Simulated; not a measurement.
# RbBH4: which structure is lowest, part 3 of 4

Which of 2 starting structures gives the lowest energy for RbBH4? Each is relaxed alike.

DFT PBE, scalar-relativistic, plane waves, PAW. The steps go on from the part before.

**6. Coarse relaxation (candidate B)**

The input, input.yaml:

```yaml
crystal:
  lattice:
    - [-3.6480186555, 3.6480186555, 3.3035369084]
    - [3.6480186555, -3.6480186555, 3.3035369084]
    - [3.6480186555, 3.6480186555, -3.3035369084]
  atoms:
    - { symbol: Rb, position: [0.75, 0.25, 0.5] }
    - { symbol: Rb, position: [0.0, 0.0, 0.0] }
    - { symbol: B, position: [0.25, 0.75, 0.5] }
    - { symbol: B, position: [0.5, 0.5, 0.0] }
    - { symbol: H, position: [0.1368, 0.3211, 0.8157] }
    - { symbol: H, position: [0.0711, 0.7554, 0.6843] }
    - { symbol: H, position: [0.5054, 0.3211, 0.1843] }
    - { symbol: H, position: [0.0711, 0.3868, 0.3157] }
    - { symbol: H, position: [0.6132, 0.9289, 0.6843] }
    - { symbol: H, position: [0.6789, 0.8632, 0.1843] }
    - { symbol: H, position: [0.2446, 0.9289, 0.3157] }
    - { symbol: H, position: [0.6789, 0.4946, 0.8157] }
basis:
  ecutwfc: 420
kpoints:
  mp_grid: { grid: [4, 4, 4] }
hamiltonian:
  xc: pbe
scf:
  occupations: { method: gaussian, width: 0.1 }
  lower_state_search: "off"
output:
  forces: true
  stress: true
  eigenvalues: true
relax:
  adjacent_minimum: "off"
  f_tol: 0.04
  max_steps: 70
  cell: { stress_tol: 0.4 }
```

On the command line:

```
> dft run input.yaml --threads 1 --pin off --max-ram 2560MiB --backend cpu --events-out ev --progress --plain --runs-dir out
```

The program printed:

```text
Warning: RAYON_NUM_THREADS=1 ignored (pool sized by the plan → 1); use --threads N
Engine: dft, aarch64-unknown-linux-gnu
Pseudopotentials: kind: paw
Pseudopotential: Rb, paw, valence charge 9, recommended cutoff 420 eV (normal), Rb.paw
Pseudopotential: B, paw, valence charge 3, recommended cutoff 420 eV (normal), B.paw
Pseudopotential: H, paw, valence charge 1, recommended cutoff 420 eV (normal), H.paw
Functional definition: PBE
  parameter kappa = 0.804
  parameter beta = 0.06672455060314922
  exchange = pbe_x(kappa = kappa, mu = beta*pi^2/3)
  correlation = pbe_c(beta = beta)
Crystal: 12 atoms, lattice volume = 175.854 Å³
Basis set: ecut = 420 eV, 3443 PW (Γ), exchange–correlation on 90×90×90 points (8 copies of the dense FFT grid, shifted against one another)
Bands: 28, of which v1, the nominal top of the filled ones, is band 16 counted from 1 (15 counted from 0)
Symmetry: 16 space group operations
Space group: I41/amd (ITA 141), of the structure as read, at distance tolerance 5.6e-5 Å
k-points: 13 of 64
Non-local potential: Rb, projectors of the file, l = 0: 3, l = 1: 2, l = 2: 2
Non-local potential: B, projectors of the file, l = 0: 2, l = 1: 2, l = 2: 1
Non-local potential: H, projectors of the file, l = 0: 2, l = 1: 1
PAW form: soft (Blöchl's): semilocal exchange-correlation on the pseudo side does not see the compensation charge
PAW one-centre angular grid: Rb, 110 points (default); XC on 64 Gauss nodes
PAW one-centre angular grid: B, 110 points (default); XC on 64 Gauss nodes
PAW one-centre angular grid: H, 110 points (default); XC on 64 Gauss nodes
Initial density: superposition of atomic densities (neutral atoms: chi_scale 0, normalization atom), corrected by the library's trained network
Initial wavefunctions: pseudopotential atomic-orbital guess
Functional: x = pbe(κ = 0.804, μ = 0.2195149727645171), c = pbe(β = 0.06672455060314922)
SCF iter   1: F=—  HF=-6964.748045 eV  |F-HF|=—  |Δ(HF+E_count)|=         —  Δρ=2.86e-3  dr2=1.55e-2  ethr=1.77e-3  ⟨swp⟩=9.5  Hψ=2065  notcnv=0  defer=2
preconditioner: auto → Resta (q_TF=auto, 2.054 Å⁻¹)  ε∞=2.8  [insulator: Δε(μ)=2.389 eV  Ē_g=10.971 eV  σ=0.100 eV  W_gap=1.00  n_scr=18 (ndim 8)  ℏωp=14.8 eV  f_vac=0.026  D(μ)=0.00/eV (n_scr^D=0)  ε∞_Penn≈2.8]
SCF iter   2: F=—  HF=-6964.752989 eV  |F-HF|=—  |Δ(HF+E_count)|=   4.94e-3  Δρ=1.53e-3  dr2=3.73e-3  ethr=4.83e-5  ⟨swp⟩=2.1  Hψ=567  notcnv=0  defer=2
SCF iter   3: F=—  HF=-6964.755604 eV  |F-HF|=—  |Δ(HF+E_count)|=   2.62e-3  Δρ=6.58e-4  dr2=9.01e-4  ethr=1.17e-5  ⟨swp⟩=2.2  Hψ=411  notcnv=0  defer=2
SCF iter   4: F=—  HF=-6964.756345 eV  |F-HF|=—  |Δ(HF+E_count)|=   7.41e-4  Δρ=9.85e-5  dr2=1.82e-5  ethr=2.82e-6  ⟨swp⟩=2.0  Hψ=421  notcnv=0  defer=2
SCF iter   5: F=—  HF=-6964.756445 eV  |F-HF|=—  |Δ(HF+E_count)|=   1.00e-4  Δρ=1.59e-5  dr2=3.57e-7  ethr=5.68e-8  ⟨swp⟩=2.1  Hψ=479  notcnv=0  defer=2
SCF iter   6: F=-6964.756446 eV  HF=-6964.756446 eV  |F-HF|=6.85e-8  |Δ(HF+E_count)|=   4.27e-7  Δρ=3.87e-6  dr2=1.78e-8  ethr=3.13e-10  ⟨swp⟩=10.1  Hψ=2013  notcnv=0
SCF 1 converged in 6 iterations: F = -6964.756446 eV  dr2 = 1.78e-8
relax step   1: F+E_penalty+E_count = -6964.75644571 eV  Δ(F+E_penalty+E_count) = +0.000e0 eV  max|allowed force component| = 2.638e0 eV/Å  Δτ_max = 0.0000 Å  P = -7.845 GPa  Ω = 175.854 Å³  (6 SCF iters, dr2 threshold 1.00e-7 eV, accepted)
Crystal: 12 atoms, lattice volume = 169.721 Å³
Basis set: ecut = 420 eV, 3315 PW (Γ), exchange–correlation on 90×90×90 points (8 copies of the dense FFT grid, shifted against one another)
Initial density: handed on by an earlier stage of this run
Initial wavefunctions: those handed on with the density
SCF iter   1: F=—  HF=-6971.284877 eV  |F-HF|=—  |Δ(HF+E_count)|=         —  Δρ=2.23e-2  dr2=1.72e0  ethr=3.10e-3  ⟨swp⟩=7.3  Hψ=1683  notcnv=0
preconditioner: auto → Resta (q_TF=auto, 2.066 Å⁻¹)  ε∞=2.6  [insulator: Δε(μ)=4.127 eV  Ē_g=11.902 eV  σ=0.100 eV  W_gap=1.00  n_scr=18 (ndim 8)  ℏωp=15.1 eV  f_vac=0.026  D(μ)=0.00/eV (n_scr^D=0)  ε∞_Penn≈2.6]
SCF iter   2: F=—  HF=-6970.836318 eV  |F-HF|=—  |Δ(HF+E_count)|=   4.49e-1  Δρ=7.48e-3  dr2=6.71e-2  ethr=3.10e-3  ⟨swp⟩=3.6  Hψ=737  notcnv=0  defer=57
SCF iter   3: F=—  HF=-6970.820950 eV  |F-HF|=—  |Δ(HF+E_count)|=   1.54e-2  Δρ=3.28e-3  dr2=1.48e-2  ethr=2.10e-4  ⟨swp⟩=1.2  Hψ=312  notcnv=0  defer=60
SCF iter   4: F=—  HF=-6970.817201 eV  |F-HF|=—  |Δ(HF+E_count)|=   3.75e-3  Δρ=3.04e-4  dr2=2.29e-4  ethr=4.63e-5  ⟨swp⟩=2.0  Hψ=382  notcnv=0  defer=60
SCF iter   5: F=—  HF=-6970.817361 eV  |F-HF|=—  |Δ(HF+E_count)|=   1.60e-4  Δρ=1.03e-4  dr2=3.99e-5  ethr=7.14e-7  ⟨swp⟩=2.0  Hψ=466  notcnv=0  defer=60
SCF iter   6: F=—  HF=-6970.817361 eV  |F-HF|=—  |Δ(HF+E_count)|=   5.64e-7  Δρ=2.07e-5  dr2=1.41e-6  ethr=1.25e-7  ⟨swp⟩=2.1  Hψ=380  notcnv=0  defer=60
SCF iter   7: F=-6970.817361 eV  HF=-6970.817361 eV  |F-HF|=1.57e-8  |Δ(HF+E_count)|=   4.52e-7  Δρ=1.95e-6  dr2=8.01e-9  ethr=3.75e-9  ⟨swp⟩=11.6  Hψ=1998  notcnv=0
SCF 2 converged in 7 iterations: F = -6970.817361 eV  dr2 = 8.01e-9
relax step   2: F+E_penalty+E_count = -6970.81736099 eV  Δ(F+E_penalty+E_count) = -6.061e0 eV  max|allowed force component| = 2.549e0 eV/Å  Δτ_max = 0.1950 Å  P = -7.552 GPa  Ω = 169.721 Å³  energy of the carried Pulay correction = +3.546e-3 eV  (7 SCF iters, dr2 threshold 1.20e-6 eV, accepted)
Crystal: 12 atoms, lattice volume = 162.217 Å³
Basis set: ecut = 420 eV, 3127 PW (Γ), exchange–correlation on 90×90×90 points (8 copies of the dense FFT grid, shifted against one another)
SCF iter   1: F=—  HF=-6976.454009 eV  |F-HF|=—  |Δ(HF+E_count)|=         —  Δρ=3.08e-2  dr2=2.69e0  ethr=3.10e-3  ⟨swp⟩=7.5  Hψ=1704  notcnv=0
preconditioner: auto → Resta (q_TF=auto, 2.082 Å⁻¹)  ε∞=2.4  [insulator: Δε(μ)=5.494 eV  Ē_g=12.994 eV  σ=0.100 eV  W_gap=1.00  n_scr=18 (ndim 8)  ℏωp=15.4 eV  f_vac=0.039  D(μ)=0.00/eV (n_scr^D=0)  ε∞_Penn≈2.4]
SCF iter   2: F=—  HF=-6975.648050 eV  |F-HF|=—  |Δ(HF+E_count)|=   8.06e-1  Δρ=8.99e-3  dr2=1.11e-1  ethr=3.10e-3  ⟨swp⟩=3.0  Hψ=721  notcnv=0  defer=73
SCF iter   3: F=—  HF=-6975.618465 eV  |F-HF|=—  |Δ(HF+E_count)|=   2.96e-2  Δρ=3.21e-3  dr2=1.06e-2  ethr=3.48e-4  ⟨swp⟩=1.8  Hψ=449  notcnv=0  defer=77
SCF iter   4: F=—  HF=-6975.616509 eV  |F-HF|=—  |Δ(HF+E_count)|=   1.96e-3  Δρ=2.64e-4  dr2=1.12e-4  ethr=3.30e-5  ⟨swp⟩=2.1  Hψ=444  notcnv=0  defer=77
SCF iter   5: F=—  HF=-6975.616718 eV  |F-HF|=—  |Δ(HF+E_count)|=   2.09e-4  Δρ=7.59e-5  dr2=1.91e-5  ethr=3.49e-7  ⟨swp⟩=2.1  Hψ=467  notcnv=0  defer=77
SCF iter   6: F=-6975.616719 eV  HF=-6975.616718 eV  |F-HF|=3.07e-7  |Δ(HF+E_count)|=   1.60e-7  Δρ=9.93e-6  dr2=2.67e-7  ethr=3.75e-9  ⟨swp⟩=11.9  Hψ=2456  notcnv=0
SCF 3 converged in 6 iterations: F = -6975.616719 eV  dr2 = 2.67e-7
relax step   3: F+E_penalty+E_count = -6975.61671879 eV  Δ(F+E_penalty+E_count) = -4.799e0 eV  max|allowed force component| = 1.709e0 eV/Å  Δτ_max = 0.1950 Å  P = -3.264 GPa  Ω = 162.217 Å³  energy of the carried Pulay correction = +8.059e-3 eV  (6 SCF iters, dr2 threshold 1.20e-6 eV, accepted)
Crystal: 12 atoms, lattice volume = 161.831 Å³
Basis set: ecut = 420 eV, 3119 PW (Γ), exchange–correlation on 90×90×90 points (8 copies of the dense FFT grid, shifted against one another)
SCF iter   1: F=—  HF=-6978.060859 eV  |F-HF|=—  |Δ(HF+E_count)|=         —  Δρ=3.84e-2  dr2=3.46e0  ethr=3.10e-3  ⟨swp⟩=7.7  Hψ=1805  notcnv=0
preconditioner: auto → Resta (q_TF=auto, 2.082 Å⁻¹)  ε∞=2.3  [insulator: Δε(μ)=6.219 eV  Ē_g=13.703 eV  σ=0.100 eV  W_gap=1.00  n_scr=18 (ndim 8)  ℏωp=15.4 eV  f_vac=0.070  D(μ)=0.00/eV (n_scr^D=0)  ε∞_Penn≈2.3]
SCF iter   2: F=—  HF=-6976.999267 eV  |F-HF|=—  |Δ(HF+E_count)|=    1.06e0  Δρ=1.00e-2  dr2=1.18e-1  ethr=3.10e-3  ⟨swp⟩=3.0  Hψ=739  notcnv=0  defer=67
SCF iter   3: F=—  HF=-6976.972303 eV  |F-HF|=—  |Δ(HF+E_count)|=   2.70e-2  Δρ=3.07e-3  dr2=5.72e-3  ethr=3.68e-4  ⟨swp⟩=2.3  Hψ=567  notcnv=0  defer=69
SCF iter   4: F=—  HF=-6976.972089 eV  |F-HF|=—  |Δ(HF+E_count)|=   2.15e-4  Δρ=3.23e-4  dr2=8.43e-5  ethr=1.79e-5  ⟨swp⟩=2.5  Hψ=409  notcnv=0  defer=69
SCF iter   5: F=—  HF=-6976.972182 eV  |F-HF|=—  |Δ(HF+E_count)|=   9.38e-5  Δρ=4.31e-5  dr2=2.30e-6  ethr=2.63e-7  ⟨swp⟩=2.0  Hψ=423  notcnv=0  defer=69
SCF iter   6: F=-6976.972184 eV  HF=-6976.972184 eV  |F-HF|=1.09e-7  |Δ(HF+E_count)|=   1.89e-6  Δρ=5.87e-6  dr2=5.71e-8  ethr=3.75e-9  ⟨swp⟩=13.0  Hψ=2420  notcnv=0
SCF 4 converged in 6 iterations: F = -6976.972184 eV  dr2 = 5.71e-8
relax step   4: F+E_penalty+E_count = -6976.97218448 eV  Δ(F+E_penalty+E_count) = -1.355e0 eV  max|allowed force component| = 8.367e-1 eV/Å  Δτ_max = 0.1948 Å  P = +4.622 GPa  Ω = 161.831 Å³  energy of the carried Pulay correction = +8.297e-3 eV  (6 SCF iters, dr2 threshold 1.20e-6 eV, accepted)
Crystal: 12 atoms, lattice volume = 183.401 Å³
Basis set: ecut = 420 eV, 3611 PW (Γ), exchange–correlation on 90×90×90 points (8 copies of the dense FFT grid, shifted against one another)
iter 1 solved again at ethr=2.52e-3 eV; its pass at ethr=3.10e-3 eV (dr2=8.07e-1 eV) is discarded
SCF iter   1: F=—  HF=-6977.510921 eV  |F-HF|=—  |Δ(HF+E_count)|=         —  Δρ=1.55e-2  dr2=8.13e-1  ethr=2.52e-3  ⟨swp⟩=1.1  Hψ=1979  notcnv=0
preconditioner: auto → Resta (q_TF=auto, 2.039 Å⁻¹)  ε∞=2.3  [insulator: Δε(μ)=4.453 eV  Ē_g=12.770 eV  σ=0.100 eV  W_gap=1.00  n_scr=18 (ndim 8)  ℏωp=14.5 eV  f_vac=0.144  D(μ)=0.00/eV (n_scr^D=0)  ε∞_Penn≈2.3]
SCF iter   2: F=—  HF=-6977.264024 eV  |F-HF|=—  |Δ(HF+E_count)|=   2.47e-1  Δρ=5.13e-3  dr2=5.77e-2  ethr=2.52e-3  ⟨swp⟩=3.0  Hψ=659  notcnv=0
SCF iter   3: F=—  HF=-6977.247691 eV  |F-HF|=—  |Δ(HF+E_count)|=   1.63e-2  Δρ=1.57e-3  dr2=5.85e-3  ethr=1.80e-4  ⟨swp⟩=2.0  Hψ=463  notcnv=0
SCF iter   4: F=—  HF=-6977.248086 eV  |F-HF|=—  |Δ(HF+E_count)|=   3.96e-4  Δρ=2.93e-4  dr2=1.48e-4  ethr=1.83e-5  ⟨swp⟩=2.0  Hψ=485  notcnv=0
SCF iter   5: F=—  HF=-6977.248446 eV  |F-HF|=—  |Δ(HF+E_count)|=   3.60e-4  Δρ=3.60e-5  dr2=3.07e-6  ethr=4.62e-7  ⟨swp⟩=2.0  Hψ=525  notcnv=0
SCF iter   6: F=-6977.248450 eV  HF=-6977.248450 eV  |F-HF|=1.05e-7  |Δ(HF+E_count)|=   4.13e-6  Δρ=6.70e-6  dr2=1.08e-7  ethr=3.75e-9  ⟨swp⟩=9.6  Hψ=2025  notcnv=0
SCF 5 converged in 6 iterations: F = -6977.248450 eV  dr2 = 1.08e-7
relax step   5: F+E_penalty+E_count = -6977.24845001 eV  Δ(F+E_penalty+E_count) = -2.763e-1 eV  max|allowed force component| = 1.668e-1 eV/Å  Δτ_max = 0.0314 Å  P = -0.541 GPa  Ω = 183.401 Å³  energy of the carried Pulay correction = -4.197e-3 eV  (6 SCF iters, dr2 threshold 1.20e-6 eV, accepted)
Crystal: 12 atoms, lattice volume = 184.748 Å³
iter 1 solved again at ethr=4.96e-5 eV; its pass at ethr=3.10e-3 eV (dr2=1.59e-2 eV) is discarded
SCF iter   1: F=—  HF=-6977.271392 eV  |F-HF|=—  |Δ(HF+E_count)|=         —  Δρ=2.64e-3  dr2=1.70e-2  ethr=4.96e-5  ⟨swp⟩=1.2  Hψ=1861  notcnv=0
preconditioner: auto → Resta (q_TF=auto, 2.037 Å⁻¹)  ε∞=2.2  [insulator: Δε(μ)=5.014 eV  Ē_g=12.974 eV  σ=0.100 eV  W_gap=1.00  n_scr=18 (ndim 8)  ℏωp=14.5 eV  f_vac=0.105  D(μ)=0.00/eV (n_scr^D=0)  ε∞_Penn≈2.2]
SCF iter   2: F=—  HF=-6977.266679 eV  |F-HF|=—  |Δ(HF+E_count)|=   4.71e-3  Δρ=6.37e-4  dr2=3.65e-4  ethr=4.96e-5  ⟨swp⟩=2.0  Hψ=468  notcnv=0
SCF iter   3: F=—  HF=-6977.266786 eV  |F-HF|=—  |Δ(HF+E_count)|=   1.07e-4  Δρ=2.47e-4  dr2=4.20e-5  ethr=1.14e-6  ⟨swp⟩=2.0  Hψ=441  notcnv=0
SCF iter   4: F=-6977.266812 eV  HF=-6977.266811 eV  |F-HF|=3.45e-7  |Δ(HF+E_count)|=   2.50e-5  Δρ=2.07e-5  dr2=4.56e-7  ethr=3.75e-9  ⟨swp⟩=6.4  Hψ=2116  notcnv=0
SCF 6 converged in 4 iterations: F = -6977.266812 eV  dr2 = 4.56e-7
relax step   6: F+E_penalty+E_count = -6977.26681156 eV  Δ(F+E_penalty+E_count) = -1.836e-2 eV  max|allowed force component| = 2.397e-2 eV/Å  Δτ_max = 0.0138 Å  P = -0.013 GPa  Ω = 184.748 Å³  energy of the carried Pulay correction = -4.928e-3 eV  (4 SCF iters, dr2 threshold 1.20e-6 eV, accepted)
Initial wavefunctions: pseudopotential atomic-orbital guess (no wavefunctions were taken with the density)
iter 1 solved again at ethr=1.03e-6 eV; its pass at ethr=3.10e-3 eV (dr2=3.31e-4 eV) is discarded
SCF iter   1: F=—  HF=-6977.269136 eV  |F-HF|=—  |Δ(HF+E_count)|=         —  Δρ=2.41e-4  dr2=6.25e-6  ethr=1.03e-6  ⟨swp⟩=3.0  Hψ=3165  notcnv=0
preconditioner: auto → Resta (q_TF=auto, 2.037 Å⁻¹)  ε∞=2.2  [insulator: Δε(μ)=4.965 eV  Ē_g=12.951 eV  σ=0.100 eV  W_gap=1.00  n_scr=18 (ndim 8)  ℏωp=14.5 eV  f_vac=0.102  D(μ)=0.00/eV (n_scr^D=0)  ε∞_Penn≈2.2]
SCF iter   2: F=—  HF=-6977.272700 eV  |F-HF|=—  |Δ(HF+E_count)|=   3.56e-3  Δρ=1.23e-4  dr2=1.58e-6  ethr=1.95e-8  ⟨swp⟩=2.0  Hψ=546  notcnv=0
SCF iter   3: F=—  HF=-6977.274002 eV  |F-HF|=—  |Δ(HF+E_count)|=   1.30e-3  Δρ=4.62e-6  dr2=3.36e-8  ethr=4.95e-9  ⟨swp⟩=2.0  Hψ=546  notcnv=0
SCF iter   4: F=-6977.274002 eV  HF=-6977.274002 eV  |F-HF|=8.01e-9  |Δ(HF+E_count)|=   3.22e-7  Δρ=1.53e-6  dr2=3.45e-9  ethr=2.40e-11  ⟨swp⟩=7.6  Hψ=1872  notcnv=0
SCF 7 converged in 4 iterations: F = -6977.274002 eV  dr2 = 3.45e-9
relax step   7: F+E_penalty+E_count = -6977.27400231 eV  Δ(F+E_penalty+E_count) = -7.191e-3 eV  max|allowed force component| = 2.440e-2 eV/Å  Δτ_max = 0.0000 Å  P = +0.039 GPa  Ω = 184.748 Å³  stress off target by 3.09e-1 GPa  SCF on the basis re-selected at this cell (its energy is not comparable with the rows above)  (4 SCF iters)
basis re-selected at this cell: Δ(F+E_penalty+E_count) = -7.191e-3 eV, ΔP = +0.052 GPa vs the last step (what re-selecting the basis moved, of the pressure what is left beyond the Pulay correction that the steps carried, after the strain that the cell walked since its last selection, with what the two solves' SCF thresholds leave and, on support functions, any second-order correction that the steps lacked; it is no measure of the basis error at this ecutwfc). This SCF's stress stands 3.09e-1 GPa from its target on what of the cell is left free (relax.cell.stress_tol is 4.00e-1 GPa) and its largest allowed force component is 2.44e-2 eV/Å (relax.f_tol is 4.00e-2 eV/Å): within both
SCF converged after 4 iterations
Free energy (F): -6977.274002 eV
Harris-Foulkes:  -6977.274002 eV  (|F-HF|=8.01e-9)
Internal energy: -6977.274002 eV  (E = F + TS)
E sigma→0 (E₀):  -6977.274002 eV
Fermi energy:    1.243030 eV
--- Per-component energies (eV) ---
  E_band       = -265.858076
  E_kinetic    = 594.658215
  E_local      = -1522.211015  (includes V_loc(G=0)·N_el)
  E_nonlocal   = 381.908255
  E_hartree    = 404.594859
  E_xc         = -398.929120
  E_vxc        = -444.525945  (∫ρ·V_xc dr)
  E_paw        = -5397.698516  (= ΣΔE_a)
  E_vpaw       = -84.866441  (= ΣTr[D̂ρ^β])
  E_aug_tail   = -0.010734  (compensation charges beyond the density's cutoff)
  E_ewald      = -1039.585946
  E_smearing   = -0.000000  (= −TS)
  E_closure    = 0.000000  (closes the sum)
  Σ components = -6977.274002   (vs F -6977.274002, Δ=0.00e0)
--- Forces (eV/Å), atoms counted from 1 ---
  atom   1  Rb     0.00000000    -0.00000000     0.00000000
  atom   2  Rb    -0.00000000    -0.00000000     0.00000000
  atom   3  B     -0.00000000     0.00000000     0.00000000
  atom   4  B      0.00000000    -0.00000000     0.00000000
  atom   5  H      0.00000000     0.02440136     0.00364528
  atom   6  H     -0.02440136     0.00000000     0.00364528
  atom   7  H      0.00000000    -0.02440136     0.00364528
  atom   8  H      0.02440136     0.00000000     0.00364528
  atom   9  H     -0.00000000    -0.02440136    -0.00364528
  atom  10  H     -0.02440136     0.00000000    -0.00364528
  atom  11  H      0.00000000     0.02440136    -0.00364528
  atom  12  H      0.02440136     0.00000000    -0.00364528
  max |Σ_I F_I| component: 1.04e-17 eV/Å
--- Stress (GPa, compression-positive) ---
        0.212664       0.000000       0.000000
        0.000000       0.212664       0.000000
        0.000000      -0.000000      -0.309233
  P = ⅓ Tr σ = 0.0387 GPa (0.387 kbar)
--- Band table (eV; the first three rows and the last of 13) ---
  k-point 0: bands = ["-25.7530", "-25.7104", "-10.0317", "-10.0317", "-9.7931", "-9.7776", "-9.7740", "-9.7740", "-6.7941", "-6.1809", "-1.5903", "-1.5903", "-1.4597", "-1.4589", "-1.4589", "-1.3179", "3.7252", "4.8375", "5.6793", "5.6793", "6.3792", "7.0347", "7.0347", "7.7531", "8.6607", "8.7205", "8.9110", "9.3768"]
  k-point 1: bands = ["-25.7467", "-25.7166", "-10.0203", "-10.0031", "-9.8850", "-9.8241", "-9.7539", "-9.7177", "-6.6783", "-6.2525", "-1.6588", "-1.6262", "-1.5683", "-1.5386", "-1.3459", "-1.2780", "4.3323", "5.2207", "5.4220", "5.7989", "6.3483", "6.6312", "6.8315", "7.8901", "8.9494", "9.0112", "9.2215", "9.5273"]
  k-point 2: bands = ["-25.7317", "-25.7317", "-9.9732", "-9.9732", "-9.9238", "-9.9238", "-9.7155", "-9.7155", "-6.4433", "-6.4433", "-1.6637", "-1.6637", "-1.6473", "-1.6473", "-1.2604", "-1.2604", "5.2019", "5.2019", "5.7517", "5.7517", "6.1789", "6.1789", "7.8188", "7.8188", "8.1653", "8.1653", "9.0846", "9.0846"]
  k-point 12: bands = ["-25.7315", "-25.7315", "-10.0788", "-10.0788", "-9.7944", "-9.7944", "-9.7384", "-9.7384", "-6.4583", "-6.4583", "-1.8473", "-1.8473", "-1.4719", "-1.4719", "-1.2407", "-1.2407", "5.4320", "5.4320", "6.7434", "6.7434", "7.4039", "7.4039", "7.4669", "7.4669", "7.5305", "7.5305", "7.8368", "7.8368"]
--- Relaxed structure (6 steps of the walk, 6 accepted, 1 SCFs on fresh bases) ---
  F+E_penalty+E_count = -6977.27400231 eV   max|allowed force component| = 2.440e-2 eV/Å   (the final SCF, on the basis selected at the relaxed cell)
  cell:  # Å, volume = 184.7483 Å³
    - [-3.73219886963661, 3.73219886963661, 3.315819600112525]
    - [3.73219886963661, -3.73219886963661, 3.315819600112525]
    - [3.73219886963661, 3.73219886963661, -3.315819600112525]
  atoms:
    - { symbol: Rb, position: [0.75, 0.24999999999999994, 0.49999999999999994] }
    - { symbol: Rb, position: [-8.033478144972688e-19, -1.1203643723962464e-18, -4.358977671110959e-19] }
    - { symbol: B, position: [0.24999999999999994, 0.75, 0.49999999999999994] }
    - { symbol: B, position: [0.49999999999999994, 0.49999999999999994, -4.358977671110971e-19] }
    - { symbol: H, position: [0.25816211545944684, 0.3941265767334438, 0.8640355387260029] }
    - { symbol: H, position: [0.14412657673344376, 0.7800910380074407, 0.635964461273997] }
    - { symbol: H, position: [0.5300910380074408, 0.39412657673344376, 0.1359644612739971] }
    - { symbol: H, position: [0.14412657673344387, 0.5081621154594467, 0.3640355387260029] }
    - { symbol: H, position: [0.4918378845405532, 0.8558734232665559, 0.6359644612739971] }
    - { symbol: H, position: [0.6058734232665559, 0.741837884540553, 0.1359644612739971] }
    - { symbol: H, position: [0.219908961992559, 0.8558734232665559, 0.3640355387260028] }
    - { symbol: H, position: [0.605873423266556, 0.46990896199255905, 0.8640355387260029] }
```

Run time: 24 s. Hardware: 1 thread of Arm Neoverse V2, shared host; peak memory 0.41 GiB.

The steps of the relaxation:

```csv
step,E - E(step 1) (eV/cell),largest force component (eV/Å),pressure (GPa),volume (Å³)
1,0.0000,2.6383,-7.85,175.85
2,-6.0609,2.5494,-7.55,169.72
3,-10.8603,1.7089,-3.26,162.22
4,-12.2157,0.8367,4.62,161.83
5,-12.4920,0.1668,-0.54,183.40
6,-12.5104,0.0240,-0.01,184.75
7,-12.5176,0.0244,0.04,184.75
```

Step 1 is the start. Step 7 repeats the geometry before it on a plane-wave basis chosen anew for that cell, so its energy need not be comparable with the rows above.

Lengths and angles in the start's conventional setting:

|  | before | after | change |
| --- | --- | --- | --- |
| a (Å) | 7.296 | 7.464 | +2.3 % |
| b (Å) | 7.296 | 7.464 | +2.3 % |
| c (Å) | 6.607 | 6.632 | +0.4 % |
| volume (Å³/atom) | 14.65 | 15.40 | +5.1 % |
| shortest distance (Å) | 1.790 | 1.234 | -31.1 % |
| space group (0.01 Å) | I4_1/amd | I4_1/amd | same |

Forces and stress were held to the start's 16 operations: a distortion of lower symmetry was not tested.

(Part 3 of 4 ends here.)
